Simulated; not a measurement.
# ThTlCuSe3: the cost of one run

Program: an electronic-structure code. Level of theory: DFT, PBE, plane-wave PAW, default files, scalar-relativistic, as far as a step names no other. These are calculated values, not measurements.

## Step 1: The starting structure

The structure is orthorhombic, space group Cmcm (No. 63). Conventional cell: a = 4.168 Å, b = 14.223 Å, c = 10.848 Å, α = 90.00°, β = 90.00°, γ = 90.00°. Th (site symmetry 2/m) is surrounded by 6 Se at 2.88 to 2.91 Å. Around Tl (site symmetry m2m) lie 8 Se at 3.28 to 3.77 Å and 2 Cu at 3.74 Å. Around Cu (site symmetry m2m) lie 4 Se at 2.46 to 2.55 Å. Se (site symmetry m) is surrounded by 1 Cu at 2.46 Å and 2 Th at 2.91 Å and 2 Tl at 3.36 Å. Se (site symmetry m2m) is surrounded by 2 Cu at 2.55 Å and 2 Th at 2.88 Å and 2 Tl at 3.28 Å.

Coordinates:

```xyz
12
Lattice="2.0839 -7.1113 0.0000 2.0839 7.1113 0.0000 0.0000 0.0000 10.8476" Properties=species:S:1:pos:R:3 pbc="T T T"
Th    0.0000    0.0000    5.4238
Th    0.0000    0.0000    0.0000
Tl    2.0839    3.5195    8.1357
Tl    2.0839   -3.5195    2.7119
Cu    2.0839   -0.4901    8.1357
Cu    2.0839    0.4901    2.7119
Se    2.0839   -1.9019    6.1191
Se    2.0839    1.9019    0.6953
Se    2.0839    1.9019    4.7285
Se    2.0839   -1.9019   10.1523
Se    2.0839   -6.1287    8.1357
Se    2.0839    6.1287    2.7119
```

## Step 2: First run, atoms as given

Input file input.yaml:

```yaml
crystal:
  lattice:
    - [2.0839, -7.11135, 0.0]
    - [2.0839, 7.11135, 0.0]
    - [0.0, 0.0, 10.8476]
  atoms:
    - { symbol: Th, position: [0.0, 0.0, 0.5] }
    - { symbol: Th, position: [0.0, 0.0, 0.0] }
    - { symbol: Tl, position: [0.25254, 0.74746, 0.75] }
    - { symbol: Tl, position: [0.74746, 0.25254, 0.25] }
    - { symbol: Cu, position: [0.53446, 0.46554, 0.75] }
    - { symbol: Cu, position: [0.46554, 0.53446, 0.25] }
    - { symbol: Se, position: [0.63372, 0.36628, 0.5641] }
    - { symbol: Se, position: [0.36628, 0.63372, 0.0641] }
    - { symbol: Se, position: [0.36628, 0.63372, 0.4359] }
    - { symbol: Se, position: [0.63372, 0.36628, 0.9359] }
    - { symbol: Se, position: [0.93091, 0.06909, 0.75] }
    - { symbol: Se, position: [0.06909, 0.93091, 0.25] }
kpoints:
  mp_grid: { grid: [5, 5, 2] }
scf:
  occupations: { method: fermi_dirac, width: 0.02 }
hamiltonian:
  xc: pbe
  pseudopotentials: { kind: paw }
output:
  forces: true
  stress: true
  populations: true
  efg: { quadrupole_moments_barn: { Cu: -0.22 }, contact_densities: true }
  write_density: true
  write_potential: true
  elf: true
  volumetric_format: npy
```

Started as:

```bash
$ dft run input.yaml --threads 1 --pin off --max-ram 3072MiB --backend cpu --events-out ev --progress --plain --runs-dir out
```

What time and memory should one allow on 1 thread of an x86-64 CPU, shared host?

About 59 s, with a peak of 1.1 GiB.
